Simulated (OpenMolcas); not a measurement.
# Ir⁺: CASSCF and CASPT2 terms and fine-structure levels

Which level of Ir⁺ lies lowest, and where do the others fall? The reference wave functions come first, then spin-orbit coupling, then second-order correlation under several settings.

Program: OpenMolcas 26.06. Level of theory: state-averaged CASSCF and CASPT2, spin-orbit coupling by RASSI with atomic mean-field integrals. These are calculated values, not measurements, unless marked.

## (1) The atom as given

```
Species                           : Ir⁺ (iridium, Z = 77, 76 electrons)
Basis                             : ANO-RCC-VDZP [7s6p4d2f], 59 functions
Scalar Hamiltonian                : DKH2, point nucleus
Inactive shells                   : 1s 2s 2p 3s 3p 3d 4s 4p 4d 4f 5s 5p
Active space                      : 8 electrons in 6 orbitals (5d 6s)
Some configurations of this space : 5d⁶ 6s², 5d⁷ 6s, 5d⁸
Orbitals                          : optimised for the ground-state spin in each parity, averaged over the low roots
```

Outer shells as boxes (Hund's rule):

5d6 6s2
```
5d [↑↓][↑ ][↑ ][↑ ][↑ ]
6s [↑↓]
```

5d7 6s
```
5d [↑↓][↑↓][↑ ][↑ ][↑ ]
6s [↑ ]
```

5d8
```
5d [↑↓][↑↓][↑↓][↑ ][↑ ]
```

Each step is its own input file, run in one work folder so that later steps find the files of earlier ones. Labels, J, g values, rates, χT and fits are worked out afterwards by a script from the matrices that RASSI stores.

## (2) Basis and integrals

The input, a.inp:

```
&GATEWAY
Coord
1

Ir 0.0 0.0 0.0
Basis=ANO-RCC-VDZP
Group=XYZ
NoMove
AngMom=0.0 0.0 0.0
AMFI
&SEWARD
```

The run is started by

```sh
$ OMP_NUM_THREADS=1 MOLCAS_MEM=1689 MOLCAS_PROJECT=a pymolcas a.inp > a.log
```

Log:

```text
Basis set label: IR.ANO-RCC...7S6P4D2F.

      Electronic valence basis set:
      ------------------
      Associated Effective Charge  77.000000 au
      Associated Actual Charge     77.000000 au
      Nuclear Model: Point charge

      Shell  nPrim  nBasis  Cartesian Spherical Contaminant
         s      24       7        X
         p      21       6        X
         d      15       4                 X
         f      11       2                 X
                  Relativistic Douglas-Kroll-Hess integrals:
                    - DKH order of Hamiltonian: 2
                    - DKH order of Properties : 0
                  Atomic mean-field integrals
```

## (3) CASSCF: quintets of even parity, 15 roots

The input, a.inp:

```
&RASSCF
FileOrb=start.orb
Symmetry=1
Spin=5
nActEl=8 0 0
Inactive=15 19
Ras2=6 0
CIRoot=15 15 1
SDav=15
CIMx=300
Iter=120 100
PrWF=0.3
OrbListing=Nothing
MaxOrb=0
Atom
>>> COPY $Project.JobIph JOB001
```

The run is started by

```sh
$ OMP_NUM_THREADS=1 MOLCAS_MEM=1689 MOLCAS_PROJECT=a pymolcas a.inp > a.log
```

start.orb holds the contracted functions of the basis, ordered by shell, or the orbitals of the step before.

Log, shortened:

```text
[...]
      Number of active orbitals                  6
[...]
      Spin quantum number                      2.0
[...]
      Active orbitals                            6   0
[...]
      Number of CSFs                            15
      Number of root(s) required                15
[...]
      Convergence after  4 iterations
[...]
      Natural orbitals and occupation numbers for root  1
      sym 1:   1.000000   1.176927   1.176927   1.823073   1.823073   1.000000
      Natural orbitals and occupation numbers for root  2
      sym 1:   1.231074   1.768926   1.231074   1.000000   1.768926   1.000000
      Natural orbitals and occupation numbers for root  3
      sym 1:   1.327232   1.000000   1.327232   1.672768   1.672768   1.000000
::    RASSCF root number  1 Total energy: -17810.38245765
::    RASSCF root number  2 Total energy: -17810.38245765
::    RASSCF root number  3 Total energy: -17810.38245765
[...]
::    RASSCF root number 12 Total energy: -17810.27917838
::    RASSCF root number 13 Total energy: -17810.27917838
::    RASSCF root number 14 Total energy: -17810.27917838
::    RASSCF root number 15 Total energy: -17810.27917838
```

## (4) CASSCF: triplets of even parity, 105 roots

The input, a.inp:

```
&RASSCF
FileOrb=start.orb
Symmetry=1
Spin=3
nActEl=8 0 0
Inactive=15 19
Ras2=6 0
CIRoot=105 105 1
SDav=105
CIMx=300
Iter=120 100
PrWF=0.3
OrbListing=Nothing
MaxOrb=0
Atom
CIOnly
>>> COPY $Project.JobIph JOB002
```

Log, shortened:

```text
[...]
      Number of active orbitals                  6
[...]
      Spin quantum number                      1.0
[...]
      Active orbitals                            6   0
[...]
      Number of CSFs                           105
      Number of root(s) required               105
[...]
      Natural orbitals and occupation numbers for root  1
      sym 1:   1.245886   1.668642   1.245886   1.562599   1.562599   0.714389
      Natural orbitals and occupation numbers for root  2
      sym 1:   1.562599   1.245886   1.668642   1.245886   1.562599   0.714389
      Natural orbitals and occupation numbers for root  3
      sym 1:   1.668642   1.245886   1.562599   1.562599   1.245886   0.714389
::    RASSCF root number  1 Total energy: -17810.33414373
::    RASSCF root number  2 Total energy: -17810.33414373
::    RASSCF root number  3 Total energy: -17810.33414373
[...]
::    RASSCF root number 27 Total energy: -17810.28895469
::    RASSCF root number 28 Total energy: -17810.28895469
::    RASSCF root number 29 Total energy: -17810.28895469
::    RASSCF root number 30 Total energy: -17810.28895469
```

CIOnly: the orbitals of an earlier block are kept, and only the CI is solved.

## (5) CASSCF: singlets of even parity, 105 roots

a.inp, as its differences from that of step 4:

```diff
@@ -3,3 +3,3 @@
 Symmetry=1
-Spin=3
+Spin=1
 nActEl=8 0 0
@@ -16,2 +16,2 @@
 CIOnly
->>> COPY $Project.JobIph JOB002
+>>> COPY $Project.JobIph JOB003
```

The run is started by

```sh
$ OMP_NUM_THREADS=1 MOLCAS_MEM=1689 MOLCAS_PROJECT=a pymolcas a.inp > a.log
```

Log, shortened:

```text
[...]
      Number of active orbitals                  6
[...]
      Spin quantum number                      0.0
[...]
      Active orbitals                            6   0
[...]
      Number of CSFs                           105
      Number of root(s) required               105
[...]
      Natural orbitals and occupation numbers for root  1
      sym 1:   1.738038   1.466120   1.458765   1.540679   1.467960   0.328439
      Natural orbitals and occupation numbers for root  2
      sym 1:   1.458251   1.541157   1.737901   1.460962   1.473254   0.328474
      Natural orbitals and occupation numbers for root  3
      sym 1:   1.736402   1.546024   1.488887   1.446829   1.453005   0.328854
::    RASSCF root number  1 Total energy: -17810.31181020
::    RASSCF root number  2 Total energy: -17810.31181020
::    RASSCF root number  3 Total energy: -17810.31181020
[...]
::    RASSCF root number 27 Total energy: -17810.24989612
::    RASSCF root number 28 Total energy: -17810.24989612
::    RASSCF root number 29 Total energy: -17810.23221710
::    RASSCF root number 30 Total energy: -17810.23221710
```

CIOnly: the orbitals of an earlier block are kept, and only the CI is solved.

## (6) RASSI: spin-orbit coupling between the states

The input, a.inp:

```
&RASSI
NrOfJobIphs=3 15 82 49
1 2 3 4 5 6 7 8 9 10 11 12 13 14 15
1 2 3 4 5 6 7 8 9 10 11 12 13 14 15 16 17 18 19 20 21 22 23 24 25 26 27
28 29 30 31 32 33 34 35 36 37 38 39 40 41 42 43 44 45 46 47 48 49 50 51
52 53 54 55 56 57 58 59 60 61 62 63 64 65 66 67 68 69 70 71 72 73 74 75
76 77 78 79 80 81 82
1 2 3 4 5 6 7 8 9 10 11 12 13 14 15 16 17 18 19 20 21 22 23 24 25 26 27
28 29 30 31 32 33 34 35 36 37 38 39 40 41 42 43 44 45 46 47 48 49
IphNames
JOB001
JOB002
JOB003
EJob
SpinOrbit
DIPRint=1.0
SOCoupling=1000.0
Subsets=2
MEES
Property=10
'ANGMOM' 1 'ANGMOM' 2 'ANGMOM' 3 'MLTPL  1' 1 'MLTPL  1' 2 'MLTPL  1' 3
'AMFI' 1 'AMFI' 2 'AMFI' 3 'MLTPL  2' 6
SOProperty=3
'ANGMOM' 1 'ANGMOM' 2 'ANGMOM' 3
```

Log, shortened:

```text
SPIN-FREE ENERGIES:
  (Shifted by EMIN (a.u.) =     -17810.3824576509)
 SF State       Relative EMIN(au)   Rel lowest level(eV)    D:o, cm**(-1)      L_eff
     1             0.0000000000        0.0000000000              0.0000         3.0
     2             0.0000000000        0.0000000000              0.0000         3.0
     3             0.0000000000        0.0000000000              0.0000         3.0
     4             0.0000000000        0.0000000000              0.0000         3.0
     5             0.0000000000        0.0000000000              0.0000         3.0
     6             0.0000000000        0.0000000000              0.0000         3.0
     7             0.0000000000        0.0000000000              0.0000         3.0
    16             0.0483139190        1.3146887116          10603.6796         1.0
    17             0.0483139190        1.3146887116          10603.6796         1.0
    18             0.0483139190        1.3146887116          10603.6796         1.0
[...]
Eigenvalues of complex Hamiltonian:
   -----------------------------------
  (Shifted by EMIN (a.u.) =     -17810.3824576509)
 SO State       Relative EMIN(au)   Rel lowest level(eV)    D:o, cm**(-1)     J-value
     1            -0.0363614515        0.0000000000              0.0000         4.6
     2            -0.0363614515        0.0000000000              0.0000         4.6
     3            -0.0363614515        0.0000000000              0.0000         3.9
     4            -0.0363614515        0.0000000000              0.0000         4.7
     5            -0.0363614515        0.0000000000              0.0000         4.1
     6            -0.0363614515        0.0000000000              0.0000         3.5
     7            -0.0363614515        0.0000000000              0.0000         4.7
     8            -0.0363614515        0.0000000000              0.0000         4.2
     9            -0.0363614515        0.0000000000              0.0000         3.2
    10            -0.0363614515        0.0000000000              0.0000         2.8
    11            -0.0363614515        0.0000000000              0.0000         3.3
[...]
```

These steps took 88 s in all on 1 thread, shared host.

The roots that group into whole terms:

| configuration | term | E (cm⁻¹) |
| --- | --- | --- |
| 5d⁷ 6s | ⁵F | 0.0 |
| 5d⁷ 6s | ³P(1) | 10604 |
| 5d⁸ | ³F | 10739 |
| 5d⁷ 6s | ⁵P | 12106 |
| 5d⁷ 6s | ³F(1) | 14848 |
| 5d⁸ | ¹D | 15505 |
| 5d⁷ 6s | ³G | 16204 |
| 5d⁷ 6s | ¹G(1) | 18550 |
| 5d⁷ 6s | ³H | 20522 |
| 5d⁷ 6s | ³D | 21541 |
| 5d⁶ 6s² | ⁵D | 22667 |
| 5d⁷ 6s | ³P(2) | 22955 |
| 5d⁷ 6s | ¹H | 29094 |
| 5d⁷ 6s | ¹P | 29094 |
| 5d⁷ 6s | ³F(2) | 32643 |
| 5d⁷ 6s | ¹G(2) | 32974 |
| 5d⁸ | ³P | 33399 |
| 5d⁷ 6s | ¹D | 33782 |
| 5d⁷ 6s | ¹F | 36480 |

Fine-structure levels, from the RASSI matrices grouped by J:

```csv
Configuration,Term,J,E (cm⁻¹),g,Leading %
5d⁷ 6s,⁵F,5,0.0,1.383,91
5d⁷ 6s,⁵F,4,5296,1.322,87
5d⁷ 6s,⁵F,3,9345,1.248,92
5d⁷ 6s,³P(1),2,9499,1.382,53
5d⁷ 6s,⁵F,2,11825,1.100,69
5d⁷ 6s,⁵F,1,11933,0.257,71
5d⁸,³F,4,11948,1.237,88
5d⁷ 6s,³F(1),4,15562,1.199,60
5d⁷ 6s,³P(1),1,16688,1.613,52
5d⁷ 6s,⁵P,3,17312,1.612,87
5d⁸,¹D,2,18941,1.201,40
5d⁸,³F,3,19969,1.091,81
5d⁷ 6s,³G,5,20643,1.181,71
5d⁷ 6s,³P(1),0,21410,,89
5d⁷ 6s,³F(1),3,22062,1.129,58
5d⁷ 6s,⁵P,2,22419,1.460,40
5d⁷ 6s,³G,4,22999,1.125,27
5d⁶ 6s²,⁵D,4,24616,1.357,63
5d⁸,³F,2,24795,0.802,39
5d⁷ 6s,⁵P,1,25119,2.045,64
5d⁷ 6s,³H,6,26489,1.167,100
5d⁷ 6s,³P(2),1,26959,1.272,43
5d⁷ 6s,³G,3,27226,0.860,77
5d⁷ 6s,¹G(1),4,27330,1.068,53
5d⁷ 6s,³F(1),2,28196,1.079,23
5d⁷ 6s,³H,5,29434,1.047,72
5d⁶ 6s²,⁵D,3,29942,1.462,91
5d⁷ 6s,³D,3,31093,1.257,63
5d⁷ 6s,³P(2),2,31209,1.332,49
5d⁷ 6s,³P(2),0,32279,,58
5d⁷ 6s,³D,1,33286,0.976,38
5d⁷ 6s,³H,4,33541,0.897,58
5d⁶ 6s²,⁵D,2,34029,1.482,86
5d⁷ 6s,³D,2,35771,1.034,30
5d⁶ 6s²,⁵D,1,36959,1.401,78
```

The table of levels holds 35 of 56 computed; the rest, higher up, is left out.


| upper | lower | type | λ (nm) | A (s-1) | branching % |
| --- | --- | --- | --- | --- | --- |
| 5d⁶ 6s² ⁵D₃ | 5d⁷ 6s ⁵F₅ | E2 | 334 | 6.55e+00 | 36.6 |
| 5d⁶ 6s² ⁵D₂ | 5d⁷ 6s ⁵F₄ | E2 | 348 | 7.81e+00 | 36.6 |
| 5d⁷ 6s ³D₂ | 5d⁷ 6s ⁵F₃ | M1 | 378.4 | 2.10e+01 | 43.7 |
| 5d⁷ 6s ³D₃ | 5d⁷ 6s ⁵F₄ | M1 | 387.6 | 2.88e+01 | 47.0 |
| 5d⁶ 6s² ⁵D₄ | 5d⁷ 6s ⁵F₅ | E2 | 406.2 | 4.12e+00 | 38.0 |
| 5d⁷ 6s ³P₂(2) | 5d⁷ 6s ⁵F₃ | M1 | 457.4 | 1.19e+01 | 43.7 |
| 5d⁷ 6s ³D₁ | 5d⁷ 6s ⁵F₂ | M1 | 466 | 1.96e+01 | 42.1 |
| 5d⁷ 6s ³G₅ | 5d⁷ 6s ⁵F₅ | M1 | 484.4 | 2.44e+01 | 93.5 |
| 5d⁷ 6s ³F₂(1) | 5d⁷ 6s ⁵F₃ | M1 | 530.5 | 6.69e+00 | 32.7 |
| 5d⁷ 6s ³G₄ | 5d⁷ 6s ⁵F₄ | M1 | 564.9 | 7.91e+00 | 47.8 |
| 5d⁷ 6s ³P₁(2) | 5d⁷ 6s ³P₂(1) | M1 | 572.7 | 1.39e+01 | 81.4 |
| 5d⁷ 6s ³F₄(1) | 5d⁷ 6s ⁵F₅ | M1 | 642.6 | 7.69e+00 | 75.6 |
| 5d⁷ 6s ³D₃ | 5d⁷ 6s ³F₄(1) | M1 | 643.9 | 1.75e+01 | 28.6 |
| 5d⁷ 6s ³P₂(2) | 5d⁷ 6s ⁵P₃ | M1 | 719.6 | 5.88e+00 | 21.6 |
| 5d⁷ 6s ³H₄ | 5d⁷ 6s ³G₄ | M1 | 948.5 | 5.63e+00 | 39.9 |
| 5d⁸ ¹D₂ | 5d⁷ 6s ³P₂(1) | M1 | 1059 | 5.60e+00 | 73.3 |
| 5d⁷ 6s ⁵P₁ | 5d⁷ 6s ³P₁(1) | M1 | 1186 | 9.74e+00 | 66.2 |
| 5d⁸ ³F₃ | 5d⁸ ³F₄ | M1 | 1247 | 1.17e+01 | 85.1 |
| 5d⁷ 6s ³F₃(1) | 5d⁷ 6s ³F₄(1) | M1 | 1539 | 4.65e+00 | 32.4 |
| 5d⁶ 6s² ⁵D₃ | 5d⁶ 6s² ⁵D₄ | M1 | 1878 | 4.08e+00 | 22.7 |
| 5d⁷ 6s ⁵F₄ | 5d⁷ 6s ⁵F₅ | M1 | 1888 | 5.31e+00 | 100.0 |
| 5d⁷ 6s ⁵F₃ | 5d⁷ 6s ⁵F₄ | M1 | 2470 | 4.13e+00 | 100.0 |

(Continued in part 2 of 2.)
